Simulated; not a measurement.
# GaPNH (triplet): correlated methods under varied settings at distance Ga1–N2 = 1.421 Å, part 2 of 2

Gaussian basis; the settings change from run to run.

### Step 6. BCCD/6-31G

in.yaml

```yaml
crystal:
  periodic: [false, false, false]
  atoms:
    - {symbol: Ga, position_ang: [-0.000005, -0.359155, 0.854839]}
    - {symbol: N, position_ang: [-0.000042, -0.211465, -0.558466]}
    - {symbol: P, position_ang: [0.000015, -0.346952, -2.082208]}
    - {symbol: H, position_ang: [0.000031, 0.917572, 1.785835]}
basis:
  gaussian: {orbitals: 6-31G, fitting: {mean_field: def2-universal-jkfit}}
magnetization: {spin_polarized: true, initial_magnetization: 2}
hamiltonian: {xc: {name: PBE}}
correlation: {method: bccd, electrons: outside_noble_gas, diis_vectors: 12}
```

Launch:

```bash
dft run in.yaml --threads 1 --pin off --events-out ev --progress --plain --max-ram 2393MiB
```

The log of the run:

```text
Functional definition: PBE
  name "PBE"
  cite "Perdew, Burke & Ernzerhof, Phys. Rev. Lett. 77, 3865 (1996) doi:10.1103/PhysRevLett.77.3865"
  parent pbe
  parameter kappa = 0.804
  parameter beta = 0.06672455060314922
  exchange = pbe_x(kappa = kappa, mu = beta*pi^2/3)
  correlation = pbe_c(beta = beta)
489 factors; integrals over basis functions are off by at most 8.7e-2 eV
mean field evaluation 1: about -63127.2177 eV, gradient 6.0e1 eV
mean field evaluation 2: about -63127.2185 eV, gradient 6.0e1 eV
mean field evaluation 4: about -63139.4258 eV, gradient 1.9e1 eV
mean field evaluation 8: about -63142.7010 eV, gradient 1.2e0 eV
mean field evaluation 16: about -63142.7115 eV, gradient 2.8e-4 eV
mean field evaluation 32: about -63096.4759 eV, gradient 4.9e1 eV
mean field -63142.71147687 eV, -2320.4518471080 hartree, gradient 8.1e-6 eV, S^2 2.011710; 2 other end points of the search recorded, 0 dependent functions left out
20 core orbitals not correlated: weight in the atoms' cores, before any rotation towards them, 0.646 or more for the frozen orbitals, at most 0.297 for the correlated occupied ones
reference -63086.49566686 eV, -2318.3859541945 hartree; 8, 6 occupied and 25, 27 virtual orbitals, 489 factors
second order -5.77338894 eV of doubles, -0.50273484 eV of singles
cycle   1  -5.85920734 eV  change    4.1e-1 eV  update   1.1e-1
cycle   2  -6.11727977 eV  change   -2.6e-1 eV  update   4.3e-2
cycle   3  -6.20821936 eV  change   -9.1e-2 eV  update   2.0e-2
cycle   4  -6.22211187 eV  change   -1.4e-2 eV  update   8.2e-3
cycle   5  -6.22226748 eV  change   -1.6e-4 eV  update   3.8e-3
cycle   6  -6.22234104 eV  change   -7.4e-5 eV  update   2.0e-3
cycle   7  -6.22133759 eV  change    1.0e-3 eV  update   1.3e-3
cycle   8  -6.22152530 eV  change   -1.9e-4 eV  update   7.4e-4
cycle   9  -6.22147198 eV  change    5.3e-5 eV  update   3.8e-4
cycle  10  -6.22133822 eV  change    1.3e-4 eV  update   1.9e-4
cycle  11  -6.22130954 eV  change    2.9e-5 eV  update   7.6e-5
cycle  12  -6.22128925 eV  change    2.0e-5 eV  update   3.5e-5
cycle  13  -6.22126361 eV  change    2.6e-5 eV  update   1.5e-5
cycle  14  -6.22125930 eV  change    4.3e-6 eV  update   6.4e-6
Total energy: -63092.71692616 eV, -2318.6145812570 hartree
```

Run time: 3.1 s. Hardware: 1 thread of Arm Neoverse V2, shared host.

From the report: ⟨S²⟩ of the determinant 2.012 (pure triplet: 2.00); correlation -6.2213 eV; largest double amplitude 0.06.

### Step 7. CISD/cc-pVDZ

in.yaml

```yaml
crystal:
  periodic: [false, false, false]
  atoms:
    - {symbol: Ga, position_ang: [-0.000005, -0.359155, 0.854839]}
    - {symbol: N, position_ang: [-0.000042, -0.211465, -0.558466]}
    - {symbol: P, position_ang: [0.000015, -0.346952, -2.082208]}
    - {symbol: H, position_ang: [0.000031, 0.917572, 1.785835]}
basis:
  gaussian: {orbitals: cc-pVDZ}
magnetization: {spin_polarized: false, initial_magnetization: 2}
correlation: {active_space: {ras: {orbitals: [11, 2, 36], electrons: 24, max_holes: 2, max_particles: 2}, fixed_orbitals: true}}
```

Same command.

The log of the run:

```text
Functional definition: HF
  name "HF"
  cite "Fock, Z. Phys. 61, 126 (1930) doi:10.1007/BF01340294"
  parent pbe
  exchange = exact_x
  correlation = 0
699 factors; integrals over basis functions are off by at most 8.9e-4 eV
mean field evaluation 1: about -63094.0188 eV, gradient 3.5e1 eV
mean field evaluation 2: about -63094.0363 eV, gradient 3.5e1 eV
mean field evaluation 4: about -63097.0444 eV, gradient 3.4e0 eV
mean field evaluation 8: about -63097.1529 eV, gradient 6.2e-1 eV
mean field evaluation 16: about -63097.2222 eV, gradient 2.2e-6 eV
mean field evaluation 32: about -63096.4677 eV, gradient 2.6e0 eV
mean field -63097.22222651 eV, -2318.7801479908 hartree, gradient 3.3e-6 eV, S^2 2.000000; 5 other end points of the search recorded, 0 dependent functions left out
reference -63097.22222651 eV, -2318.7801479908 hartree; 28, 26 occupied and 36, 38 virtual orbitals, 699 factors
state -63105.98684405 eV, -2319.1022417446 hartree
Total energy: -63105.98684405 eV, -2319.1022417446 hartree
```

Wall time 53 s (1 thread of Arm Neoverse V2, shared host); peak memory 0.37 GiB.

From the report: 1,315,141 determinants.

### Step 8. HF/cc-pVDZ

in.yaml: that of step 7 with these lines changed.

```diff
@@ -10,2 +10,4 @@
 magnetization: {spin_polarized: false, initial_magnetization: 2}
-correlation: {active_space: {ras: {orbitals: [11, 2, 36], electrons: 24, max_holes: 2, max_particles: 2}, fixed_orbitals: true}}
+hamiltonian: {xc: hf}
+accuracy: high
+output: {forces: true, orbitals: {seedname: orbitals}}
```

The command is unchanged.

The log of the run:

```text
Functional definition: HF
  name "HF"
  cite "Fock, Z. Phys. 61, 126 (1930) doi:10.1007/BF01340294"
  parent pbe
  exchange = exact_x
  correlation = 0
1340 factors; integrals over basis functions are off by at most 4.4e-9 eV
mean field evaluation 1: about -63094.0132 eV, gradient 3.5e1 eV
mean field evaluation 2: about -63094.0363 eV, gradient 3.5e1 eV
mean field evaluation 4: about -63097.0448 eV, gradient 3.4e0 eV
mean field evaluation 8: about -63097.1529 eV, gradient 6.2e-1 eV
mean field evaluation 16: about -63097.2224 eV, gradient 4.7e-7 eV
mean field evaluation 32: about -63097.2134 eV, gradient 2.9e-1 eV
mean field evaluation 64: about -63096.5459 eV, gradient 1.8e-1 eV
mean field evaluation 96: about -63097.1267 eV, gradient 6.1e-1 eV
mean field evaluation 128: about -63088.2707 eV, gradient 5.7e0 eV
mean field -63097.22239751 eV, -2318.7801542752 hartree, gradient 2.6e-8 eV, S^2 2.000000; 5 other end points of the search recorded, 0 dependent functions left out
the calculation of the forces begins
reference -63097.22239751 eV, -2318.7801542752 hartree; 28, 26 occupied and 36, 38 virtual orbitals, 1340 factors
Total energy: -63097.22239751 eV, -2318.7801542752 hartree
Atom 0 at    -0.000005    -0.359155     0.854839 Å, force     0.000637    -2.085612    26.652927 eV/Å
Atom 1 at    -0.000042    -0.211465    -0.558466 Å, force    -0.000607     2.205611   -26.012384 eV/Å
Atom 2 at     0.000015    -0.346952    -2.082208 Å, force    -0.000033     0.039930    -1.009230 eV/Å
Atom 3 at     0.000031     0.917572     1.785835 Å, force     0.000003    -0.159930     0.368687 eV/Å
Dipole moment:     0.000014    -0.120768    -0.313132 e Å
```

It took 5.5 s on 1 thread of Arm Neoverse V2, shared host.

### Step 9. CCSD/6-31G

in.yaml: that of step 8 with these lines changed.

```diff
@@ -8,6 +8,6 @@
 basis:
-  gaussian: {orbitals: cc-pVDZ}
+  gaussian: {orbitals: 6-31G}
 magnetization: {spin_polarized: false, initial_magnetization: 2}
-hamiltonian: {xc: hf}
-accuracy: high
-output: {forces: true, orbitals: {seedname: orbitals}}
+hamiltonian: {xc: {name: PBE}}
+correlation: {method: ccsd, electrons: valence}
+output: {forces: true}
```

Launched as before.

The log of the run:

```text
Functional definition: PBE
  name "PBE"
  cite "Perdew, Burke & Ernzerhof, Phys. Rev. Lett. 77, 3865 (1996) doi:10.1103/PhysRevLett.77.3865"
  parent pbe
  parameter kappa = 0.804
  parameter beta = 0.06672455060314922
  exchange = pbe_x(kappa = kappa, mu = beta*pi^2/3)
  correlation = pbe_c(beta = beta)
561 factors; integrals over basis functions are off by at most 5.6e-4 eV
mean field evaluation 1: about -63127.4317 eV, gradient 8.3e1 eV
mean field evaluation 2: about -63127.4271 eV, gradient 8.4e1 eV
mean field evaluation 4: about -63138.4025 eV, gradient 3.9e1 eV
mean field evaluation 8: about -63142.6734 eV, gradient 1.2e0 eV
mean field evaluation 16: about -63142.6732 eV, gradient 2.1e-4 eV
mean field evaluation 32: about -63096.4499 eV, gradient 6.7e1 eV
mean field -63142.67321858 eV, -2320.4504411416 hartree, gradient 2.4e-6 eV, S^2 2.000000; 1 other end points of the search recorded, 0 dependent functions left out
mean field evaluation 64: about -63087.8097 eV, gradient 1.0e-2 eV
mean field evaluation 96: about -63087.8089 eV, gradient 1.7e-1 eV
15 core orbitals not correlated: weight in the atoms' cores, before any rotation towards them, 1.000 or more for the frozen orbitals, at most 0.000 for the correlated occupied ones
reference -63086.30427928 eV, -2318.3789208305 hartree; 13, 11 occupied and 25, 27 virtual orbitals, 561 factors
second order -11.06057599 eV of doubles, -0.80129987 eV of singles
cycle   1  -10.31564537 eV  change     1.5e0 eV  update   1.3e-1
cycle   2  -10.87061773 eV  change   -5.5e-1 eV  update   5.3e-2
cycle   3  -10.99880140 eV  change   -1.3e-1 eV  update   2.0e-2
cycle   4  -11.00102341 eV  change   -2.2e-3 eV  update   7.4e-3
cycle   5  -11.00054677 eV  change    4.8e-4 eV  update   3.2e-3
cycle   6  -11.00299803 eV  change   -2.5e-3 eV  update   1.3e-3
cycle   7  -11.00178556 eV  change    1.2e-3 eV  update   6.1e-4
cycle   8  -11.00190016 eV  change   -1.1e-4 eV  update   2.9e-4
cycle   9  -11.00191642 eV  change   -1.6e-5 eV  update   1.6e-4
cycle  10  -11.00179623 eV  change    1.2e-4 eV  update   8.4e-5
cycle  11  -11.00183408 eV  change   -3.8e-5 eV  update   4.3e-5
cycle  12  -11.00179646 eV  change    3.8e-5 eV  update   1.6e-5
cycle  13  -11.00181449 eV  change   -1.8e-5 eV  update   6.8e-6
cycle  14  -11.00181179 eV  change    2.7e-6 eV  update   2.7e-6
cycle  15  -11.00181040 eV  change    1.4e-6 eV  update   1.2e-6
the calculation of the forces begins
Total energy: -63097.30608968 eV, -2318.7832299054 hartree
Atom 0 at    -0.000005    -0.359155     0.854839 Å, force     0.000552    -1.438071    24.539470 eV/Å
Atom 1 at    -0.000042    -0.211465    -0.558466 Å, force    -0.000689     2.127560   -18.646737 eV/Å
Atom 2 at     0.000015    -0.346952    -2.082208 Å, force     0.000135    -0.404756    -6.480035 eV/Å
Atom 3 at     0.000031     0.917572     1.785835 Å, force     0.000002    -0.284733     0.587302 eV/Å
Dipole moment:     0.000018    -0.140526     0.101532 e Å
```

Wall time 9.5 s (1 thread of Arm Neoverse V2, shared host).

From the report: correlation -11.0018 eV; T1 0.028; largest double amplitude 0.07. The orbitals are Kohn-Sham ones, so correlation energy and T1 don't compare with those on Hartree-Fock orbitals.

### Step 10. CISD/cc-pVDZ

in.yaml: that of step 9 with these lines changed.

```diff
@@ -8,6 +8,5 @@
 basis:
-  gaussian: {orbitals: 6-31G}
+  gaussian: {orbitals: cc-pVDZ}
 magnetization: {spin_polarized: false, initial_magnetization: 2}
-hamiltonian: {xc: {name: PBE}}
-correlation: {method: ccsd, electrons: valence}
-output: {forces: true}
+correlation: {active_space: {ras: {orbitals: [6, 2, 36], electrons: 14, max_holes: 2, max_particles: 2}, fixed_orbitals: true}}
+accuracy: high
```

Launched as before.

The log of the run:

```text
Functional definition: HF
  name "HF"
  cite "Fock, Z. Phys. 61, 126 (1930) doi:10.1007/BF01340294"
  parent pbe
  exchange = exact_x
  correlation = 0
1340 factors; integrals over basis functions are off by at most 4.4e-9 eV
mean field evaluation 1: about -63094.0132 eV, gradient 3.5e1 eV
mean field evaluation 2: about -63094.0363 eV, gradient 3.5e1 eV
mean field evaluation 4: about -63097.0448 eV, gradient 3.4e0 eV
mean field evaluation 8: about -63097.1529 eV, gradient 6.2e-1 eV
mean field evaluation 16: about -63097.2224 eV, gradient 4.7e-7 eV
mean field evaluation 32: about -63096.5453 eV, gradient 5.0e-2 eV
mean field -63097.22239751 eV, -2318.7801542752 hartree, gradient 2.6e-8 eV, S^2 2.000000; 5 other end points of the search recorded, 0 dependent functions left out
reference -63097.22239751 eV, -2318.7801542752 hartree; 28, 26 occupied and 36, 38 virtual orbitals, 1340 factors
state -63104.91914715 eV, -2319.0630046074 hartree
Total energy: -63104.91914715 eV, -2319.0630046074 hartree
```

Run time: 7.5 s. Hardware: 1 thread of Arm Neoverse V2, shared host.

From the report: 403,696 determinants.

### Step 11. The runs in one table

Where basis and cores are those of an earlier UCCSDT(Q)/cc-pVDZ run (-63106.8521 eV), and the state is the same kind, the miss against it is given.

```tsv
level	correlated	functions	energy (eV)	from UCCSDT(Q) (meV)	time
BCCD(T) on UHF/cc-pVDZ	outside noble gas	64	-63106.7764	75.7	16 s
CCSD on UHF/cc-pVDZ	outside noble gas	64	-63106.4208	431.4	8.5 s
HF/cc-pVDZ		64	-63097.2222	9629.9	3 s
MP2 on ROHF/cc-pVDZ	outside noble gas	64	-63105.6836	1168.6	0.78 s
BCCD/6-31G (on PBE orbitals)	outside noble gas	53	-63092.7169		3.1 s
CISD/cc-pVDZ	valence	64	-63105.9868		53 s
HF/cc-pVDZ		64	-63097.2224	9629.7	5.5 s
CCSD/6-31G (on PBE orbitals)	valence	53	-63097.3061		9.5 s
CISD/cc-pVDZ	outside noble gas	64	-63104.9191	1933.0	7.5 s
```

### Step 12. Outcome

What follows sums up all 2 parts.

| quantity | value |
| --- | --- |
| runs | 9 |
| quickest | MP2 on ROHF/cc-pVDZ, 0.78 s |
| slowest | CISD/cc-pVDZ, 53 s |

What this shows: Total energies in different bases, with other cores or another treatment of relativity can't be set against each other. CISD/cc-pVDZ took 68 times as long as MP2 on ROHF/cc-pVDZ; the jobs differ in more than the method. Among the correlated runs with a miss given, it spans +76 to +1933 meV. Hartree-Fock, CASSCF and CASCI lack dynamic correlation by design.
